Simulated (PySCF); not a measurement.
**C6H4FNO2: NMR shifts in gas and solvents**

Aim: compute the NMR shifts of C6H4FNO2 (`O=[N+]([O-])c1ccc(F)cc1`), and see what a dielectric continuum does where one was used.

Programs: PySCF 2.14.0, with density-fitted response routines of our own. Each step states its level of theory. These are calculated values for one molecule, in the gas phase or a continuum, unless marked as measured. Atoms count from 0, in the outputs and in this text.

**What was measured.**

Viesser, Ducati, Tormena, Autschbach, PCCP 2018 (ESI) reports, for a solution: 13C shift of C6 in CDCl3 against TMS 166.46 ppm.

From G. Saielli, R. Bini, A. Bagno, Computational 19F NMR. 2. Organic compounds, RSC Adv. 2014, ESI (exp. from Berger-Braun-Kalinowski 1994 and Everett 1995): 19F shift of F7 against CFCl3 (phase not stated) -102.7 ppm.

The runs below are set against these values where they give the same quantity.

**1. The molecule as given**

14 atoms, charge 0, multiplicity 1; geometry from: GFN2-xTB. The atoms were then displaced at random by about 0.01 Å, so the start is not that level's minimum.

Bonds of the start (Å): O0–N1 1.20, N1–O2 1.20, N1–C3 1.40, C3–C4 1.41, C4–C5 1.38, C5–C6 1.37, C6–F7 1.33, C6–C8 1.39, C8–C9 1.38, C9–C3 1.41, C4–H10 1.07, C5–H11 1.08, C8–H12 1.10, C9–H13 1.08.

**2. Geometry optimisation at PBE0-D3(BJ)/def2-TZVP**

The job: settings as JSON, then the geometry in Å.

```
{"job": {"xc": "PBE0", "basis": "def2-TZVP", "d3": "d3bj", "grid": 2, "shake": 0.01, "kind": "geom"}, "charge": 0, "multiplicity": 1}
O      2.781740     1.285730    -0.330680
N      2.302450     0.196600    -0.165400
O      2.947460    -0.812760    -0.077640
C      0.906370     0.076870    -0.066430
C      0.308890    -1.189110     0.121450
C     -1.063900    -1.298210     0.225610
C     -1.829040    -0.161400     0.127620
F     -3.154610    -0.268910     0.215380
C     -1.290260     1.104370    -0.047730
C      0.080750     1.212120    -0.153420
H      0.948960    -2.046710     0.214310
H     -1.526980    -2.258960     0.385620
H     -1.960430     1.970740    -0.148380
H      0.541440     2.174560    -0.308070
```

Command:

```bash
$ OMP_NUM_THREADS=2 python probes_run.py task.json out
```

This one command runs all jobs of the session in turn.

What it wrote:

```text
step   0  E = -535.63265154  max force = 0.060699
step   1  E = -535.63574408  max force = 0.008154
step   2  E = -535.63642635  max force = 0.003771
step   3  E = -535.63597475  max force = 0.011830
step   4  E = -535.63668741  max force = 0.003461
step   5  E = -535.63664514  max force = 0.005808
step   6  E = -535.63671686  max force = 0.004762
step   7  E = -535.63677053  max force = 0.002903
step   8  E = -535.63681731  max force = 0.000656
step   9  E = -535.63683951  max force = 0.001634
step  10  E = -535.63686768  max force = 0.001028
step  11  E = -535.63687512  max force = 0.000562
step  12  E = -535.63687056  max force = 0.000623
step  13  E = -535.63687650  max force = 0.000052
optimisation converged
```

It took 3.8 min on 2 threads of AMD EPYC 9R45, shared host; peak memory 2.5 GiB.

Relaxation path: (the energy doesn't fall at every step)

```csv
step,energy from step 0 (eV),largest force component (eV/Å)
0,0.0000,3.1213
1,-0.0842,0.4193
2,-0.1027,0.1939
3,-0.0904,0.6083
4,-0.1098,0.1780
5,-0.1087,0.2987
6,-0.1106,0.2449
7,-0.1121,0.1493
8,-0.1134,0.0337
9,-0.1140,0.0840
10,-0.1147,0.0529
11,-0.1149,0.0289
12,-0.1148,0.0320
13,-0.1150,0.0027
```

Close pairs (by a distance rule), those that changed most:

```csv
bond,before (Å),after (Å),change (Å)
N1–C3,1.405,1.463,+0.058
C3–C4,1.412,1.385,-0.028
C3–C9,1.406,1.385,-0.022
C8–H12,1.100,1.082,-0.018
N1–O2,1.201,1.212,+0.011
O0–N1,1.201,1.212,+0.011
C5–C6,1.374,1.384,+0.010
C4–H10,1.074,1.081,+0.007
```

The final coordinates are the input of the step that follows.

| at the end point | value |
| --- | --- |
| point group (found at 0.08 Å tolerance) | C2v |
| rotational constants (GHz, main isotopes) | 4.013, 0.812, 0.675 |
| dipole moment (D) | 3.23 |

**3. NMR shieldings: PBE0/pcSseg-2**

The job: settings as JSON, then the geometry in Å.

```
{"job": {"kind": "nmr", "xc": "PBE0", "basis": "pcSseg-2"}, "charge": 0, "multiplicity": 1}
O      2.818542     1.214366    -0.292465
N      2.299716     0.120440    -0.353336
O      2.886328    -0.915207    -0.583263
C      0.855833     0.044206    -0.132305
C      0.234411    -1.192299    -0.183040
C     -1.129867    -1.266477     0.025988
C     -1.826938    -0.097779     0.278405
F     -3.141213    -0.167143     0.479424
C     -1.210653     1.140358     0.330024
C      0.153886     1.210685     0.121201
H      0.824360    -2.075693    -0.384272
H     -1.657710    -2.210790    -0.003616
H     -1.799972     2.025512     0.531033
H      0.682650     2.153246     0.151298
```

Method: GIAO PBE0/pcSseg-2 NMR shielding, non-relativistic, gas phase.

What it wrote:

```text
coarse grid: 13320 points
cycle   1  E = -535.3579510357  dE =  2.337e+00  |g| = 1.233e+00  |ddm| = 3.444e+00
cycle   2  E = -534.8104158965  dE =  5.475e-01  |g| = 2.241e+00  |ddm| = 2.452e+00
cycle   3  E = -535.6170306513  dE = -8.066e-01  |g| = 1.467e-01  |ddm| = 1.663e+00
cycle   4  E = -535.6181198151  dE = -1.089e-03  |g| = 1.253e-01  |ddm| = 1.861e-01
cycle   5  E = -535.6218540937  dE = -3.734e-03  |g| = 2.802e-02  |ddm| = 1.011e-01
cycle   6  E = -535.6220485327  dE = -1.944e-04  |g| = 5.521e-03  |ddm| = 2.982e-02
cycle   7  E = -535.6220547482  dE = -6.215e-06  |g| = 1.885e-03  |ddm| = 5.235e-03
final grid: 133752 points
cycle   8  E = -535.6195101411  dE = -9.833e-05  |g| = 1.280e-02  |ddm| = 9.135e-02
cycle   9  E = -535.6194439334  dE =  6.621e-05  |g| = 2.312e-02  |ddm| = 2.529e-02
cycle  10  E = -535.6195387071  dE = -9.477e-05  |g| = 3.926e-03  |ddm| = 1.674e-02
cycle  11  E = -535.6195415889  dE = -2.882e-06  |g| = 1.096e-03  |ddm| = 3.355e-03
cycle  12  E = -535.6195417777  dE = -1.887e-07  |g| = 3.765e-04  |ddm| = 9.818e-04
cycle  13  E = -535.6195418061  dE = -2.846e-08  |g| = 9.801e-05  |ddm| = 3.334e-04
cycle  14  E = -535.6195418079  dE = -1.831e-09  |g| = 3.995e-05  |ddm| = 8.515e-05
cycle  15  E = -535.6195418083  dE = -3.413e-10  |g| = 7.454e-06  |ddm| = 2.851e-05
converged SCF energy = -535.6195418083

GIAO shielding tensors (ppm)
atom      isotropic    diamagn.    paramagn.     s11        s22        s33       span
  0 O     -285.410     396.133    -681.542   -632.276   -422.121    198.168    830.444
  1 N     -137.824     306.023    -443.847   -283.402   -180.727     50.656    334.058
  2 O     -285.409     396.135    -681.544   -632.275   -422.112    198.160    830.435
  3 C       33.067     259.324    -226.257    -44.859     35.798    108.262    153.121
  4 C       48.463     255.191    -206.728    -47.087     14.575    177.901    224.988
  5 C       61.915     255.882    -193.967    -23.303     41.452    167.596    190.899
  6 C        5.678     252.441    -246.763    -89.880     24.825     82.089    171.968
  7 F      277.019     468.060    -191.041    187.235    268.548    375.275    188.039
  8 C       61.911     255.882    -193.971    -23.314     41.454    167.593    190.907
  9 C       48.470     255.192    -206.722    -47.080     14.581    177.907    224.987
 10 H       22.653      31.246      -8.593     18.941     22.478     26.541      7.600
 11 H       24.131      30.480      -6.349     20.745     24.237     27.412      6.668
 12 H       24.131      30.485      -6.353     20.745     24.236     27.413      6.669
 13 H       22.654      31.250      -8.596     18.943     22.479     26.540      7.597
```

Run time: 36 s. Hardware: 2 threads of AMD EPYC 9R45, shared host; peak memory 2.8 GiB.

The references, computed at this level on geometries of the same kind, shield at (ppm): 1H TMS 31.52, 13C TMS 186.0, 19F CFCl3 174.3, 15N NH3 263.8, 17O H2O 329.5. Their shielding less the atom's gives the shift. The references are single molecules in the gas phase, so shifts against H2O, NH3, PH3, H3PO4 or CFCl3 are not on the usual liquid scales and can be off by tens of ppm. Atoms listed in one row are averaged.

```csv
atoms,environment,σ (ppm),δ (ppm),measured
C6,aromatic carbon bearing fluorine,5.7,180.4,166.5 [a]
C3,aromatic carbon bearing nitrogen,33.1,153.0,–
"C4, C9",aromatic CH,48.5,137.6,–
"C5, C8",aromatic CH,61.9,124.1,–
"H10, H13",hydrogen on an aromatic CH,22.65,8.87,–
"H11, H12",hydrogen on an aromatic CH,24.13,7.39,–
"O0, O2",oxygen bonded to N,-285.4,614.9,–
N1,nitro nitrogen,-137.8,401.6,–
F7,aryl fluorine,277.0,-102.7,-102.7 [b]
```

Measured values: [a] solution, CDCl3; Viesser, Ducati, Tormena, Autschbach, PCCP 2018 (ESI), against TMS; [b] G. Saielli, R. Bini, A. Bagno, Computational 19F NMR. 2. Organic compounds, RSC Adv. 2014, ESI (exp. from Berger-Braun-Kalinowski 1994 and Everett 1995), against CFCl3.

The run also stored atomic charges by several schemes (e):

```csv
atoms,Mulliken,IAO,Hirshfeld,ESP fit
"O0, O2",-0.34,-0.39,-0.18,-0.43
N1,0.45,0.58,0.23,0.71
C3,-0.02,0.01,0.02,0.10
"C4, C9",0.05,-0.13,-0.03,-0.22
"C5, C8",-0.12,-0.19,-0.06,-0.23
C6,0.40,0.33,0.11,0.38
F7,-0.26,-0.26,-0.07,-0.20
```

Mayer bond orders: O0–N1 1.56, N1–O2 1.56, N1–C3 0.99, C3–C4 1.41, C4–C5 1.34, C5–C6 1.47, C6–F7 0.84, C6–C8 1.47, C8–C9 1.34, C9–C3 1.41.

Ring of atoms C3, C4, C5, C6, C8, C9: NICS(0) -10.4, NICS(1) -9.9, NICS(1)zz -26.4 ppm (means of both faces).

**4. Nuclear shieldings: KT3/pcSseg-2**

Settings changed since step 3:

```diff
@@ -1,2 +1,2 @@
-{"job": {"kind": "nmr", "xc": "PBE0", "basis": "pcSseg-2"}, "charge": 0, "multiplicity": 1}
+{"job": {"kind": "nmr", "xc": "KT3", "basis": "pcSseg-2", "pop": false}, "charge": 0, "multiplicity": 1}
 O      2.818542     1.214366    -0.292465
```

With the program's defaults for keys left out, this is: GIAO KT3/pcSseg-2 NMR shielding, non-relativistic, gas phase.

What it wrote:

```text
coarse grid: 13320 points
cycle   1  E = -543.6150487063  dE =  2.076e+00  |g| = 1.372e+00  |ddm| = 4.175e+00
cycle   2  E = -542.4618302391  dE =  1.153e+00  |g| = 2.919e+00  |ddm| = 3.952e+00
cycle   3  E = -543.9175639358  dE = -1.456e+00  |g| = 3.072e-01  |ddm| = 3.055e+00
cycle   4  E = -543.9255064446  dE = -7.943e-03  |g| = 2.494e-01  |ddm| = 4.193e-01
cycle   5  E = -543.9403070168  dE = -1.480e-02  |g| = 8.955e-02  |ddm| = 2.374e-01
cycle   6  E = -543.9425166718  dE = -2.210e-03  |g| = 1.898e-02  |ddm| = 1.022e-01
cycle   7  E = -543.9425622106  dE = -4.554e-05  |g| = 1.405e-02  |ddm| = 2.149e-02
cycle   8  E = -543.9425942884  dE = -3.208e-05  |g| = 6.563e-03  |ddm| = 1.269e-02
cycle   9  E = -543.9426032873  dE = -8.999e-06  |g| = 1.219e-03  |ddm| = 5.837e-03
final grid: 133752 points
cycle  10  E = -543.9605732809  dE = -6.421e-04  |g| = 2.423e-02  |ddm| = 4.804e-01
cycle  11  E = -543.9602818412  dE =  2.914e-04  |g| = 4.804e-02  |ddm| = 6.167e-02
cycle  12  E = -543.9606392508  dE = -3.574e-04  |g| = 1.022e-02  |ddm| = 4.535e-02
cycle  13  E = -543.9606582878  dE = -1.904e-05  |g| = 3.444e-03  |ddm| = 8.372e-03
cycle  14  E = -543.9606603254  dE = -2.038e-06  |g| = 1.363e-03  |ddm| = 2.978e-03
cycle  15  E = -543.9606606588  dE = -3.334e-07  |g| = 3.360e-04  |ddm| = 1.110e-03
cycle  16  E = -543.9606606763  dE = -1.747e-08  |g| = 1.344e-04  |ddm| = 4.225e-04
cycle  17  E = -543.9606606803  dE = -4.054e-09  |g| = 3.769e-05  |ddm| = 1.299e-04
cycle  18  E = -543.9606606807  dE = -3.949e-10  |g| = 1.329e-05  |ddm| = 5.138e-05
converged SCF energy = -543.9606606807

GIAO shielding tensors (ppm)
atom      isotropic    diamagn.    paramagn.     s11        s22        s33       span
  0 O     -242.018     396.856    -638.874   -549.847   -362.478    186.272    736.119
  1 N     -104.612     304.686    -409.298   -230.522   -125.607     42.293    272.815
  2 O     -242.014     396.863    -638.877   -549.840   -362.470    186.268    736.108
  3 C       40.891     265.869    -224.978    -27.631     42.380    107.925    135.557
  4 C       58.094     259.217    -201.123    -27.942     29.635    172.588    200.530
  5 C       69.933     259.307    -189.374     -6.764     53.765    162.798    169.562
  6 C       13.914     254.618    -240.703    -65.932     28.493     79.182    145.114
  7 F      262.457     466.985    -204.529    174.245    255.537    357.589    183.344
  8 C       69.932     259.313    -189.381     -6.771     53.768    162.799    169.571
  9 C       58.102     259.215    -201.114    -27.933     29.642    172.596    200.529
 10 H       23.118      30.783      -7.665     19.568     23.101     26.686      7.117
 11 H       24.531      29.505      -4.974     21.346     24.843     27.403      6.057
 12 H       24.531      29.512      -4.981     21.346     24.843     27.404      6.058
 13 H       23.119      30.789      -7.670     19.571     23.102     26.685      7.114
```

Wall time 47 s (2 threads of AMD EPYC 9R45, shared host); peak memory 2 GiB.

In short: δ C6 169.3, C3 142.3, C4 125.1, C5 113.3, H10 8.51, H11 7.10 ppm (means over like atoms).

**5. Nuclear shieldings: wB97X-D/pcSseg-2**

Settings changed since step 4:

```diff
@@ -1,2 +1,2 @@
-{"job": {"kind": "nmr", "xc": "KT3", "basis": "pcSseg-2", "pop": false}, "charge": 0, "multiplicity": 1}
+{"job": {"kind": "nmr", "xc": "wB97X-D", "basis": "pcSseg-2", "pop": false}, "charge": 0, "multiplicity": 1}
 O      2.818542     1.214366    -0.292465
```

Method: GIAO wB97X-D/pcSseg-2 NMR shielding, non-relativistic, gas phase.

What it wrote:

```text
coarse grid: 13320 points
cycle   1  E = -535.7019611112  dE =  2.678e+00  |g| = 1.327e+00  |ddm| = 3.347e+00
cycle   2  E = -535.4343968511  dE =  2.676e-01  |g| = 1.944e+00  |ddm| = 2.145e+00
cycle   3  E = -536.0156790941  dE = -5.813e-01  |g| = 9.913e-02  |ddm| = 1.305e+00
cycle   4  E = -536.0168698467  dE = -1.191e-03  |g| = 7.020e-02  |ddm| = 1.258e-01
cycle   5  E = -536.0179655932  dE = -1.096e-03  |g| = 1.595e-02  |ddm| = 5.748e-02
cycle   6  E = -536.0180382866  dE = -7.269e-05  |g| = 4.773e-03  |ddm| = 1.894e-02
cycle   7  E = -536.0180478191  dE = -9.533e-06  |g| = 1.966e-03  |ddm| = 8.413e-03
final grid: 133752 points
cycle   8  E = -536.0168964243  dE = -2.599e-04  |g| = 1.100e-02  |ddm| = 1.013e-01
cycle   9  E = -536.0168910848  dE =  5.340e-06  |g| = 1.306e-02  |ddm| = 1.834e-02
cycle  10  E = -536.0169164022  dE = -2.532e-05  |g| = 1.418e-03  |ddm| = 8.579e-03
cycle  11  E = -536.0169165690  dE = -1.668e-07  |g| = 1.194e-03  |ddm| = 1.746e-03
cycle  12  E = -536.0169168138  dE = -2.448e-07  |g| = 2.873e-04  |ddm| = 9.753e-04
cycle  13  E = -536.0169168313  dE = -1.750e-08  |g| = 7.588e-05  |ddm| = 3.106e-04
cycle  14  E = -536.0169168342  dE = -2.874e-09  |g| = 5.379e-05  |ddm| = 1.284e-04
cycle  15  E = -536.0169168353  dE = -1.126e-09  |g| = 1.215e-05  |ddm| = 9.097e-05
cycle  16  E = -536.0169168354  dE = -9.800e-11  |g| = 5.027e-06  |ddm| = 2.893e-05
converged SCF energy = -536.0169168354

GIAO shielding tensors (ppm)
atom      isotropic    diamagn.    paramagn.     s11        s22        s33       span
  0 O     -293.951     395.060    -689.010   -643.819   -434.402    196.369    840.188
  1 N     -146.472     306.751    -453.223   -296.859   -193.081     50.522    347.381
  2 O     -293.924     395.064    -688.988   -643.755   -434.372    196.354    840.109
  3 C       31.536     258.801    -227.266    -48.745     36.647    106.706    155.451
  4 C       46.799     253.210    -206.411    -50.995     13.371    178.023    229.018
  5 C       60.770     253.758    -192.988    -26.393     40.984    167.719    194.113
  6 C        4.208     252.287    -248.079    -94.725     25.062     82.286    177.011
  7 F      285.038     469.746    -184.707    197.921    279.139    378.055    180.134
  8 C       60.766     253.742    -192.976    -26.396     40.979    167.716    194.112
  9 C       46.799     253.224    -206.425    -51.004     13.382    178.021    229.025
 10 H       22.732      31.170      -8.438     19.027     22.552     26.616      7.589
 11 H       24.216      30.529      -6.312     20.820     24.314     27.515      6.696
 12 H       24.217      30.531      -6.314     20.819     24.315     27.516      6.697
 13 H       22.733      31.174      -8.441     19.031     22.553     26.614      7.584
```

Run time: 47 s. Hardware: 2 threads of AMD EPYC 9R45, shared host; peak memory 2.8 GiB.

In short: δ C6 182.1, C3 154.8, C4 139.5, C5 125.5, H10 8.90, H11 7.42 ppm (means over like atoms).

(Continued in part 2 of 2.)
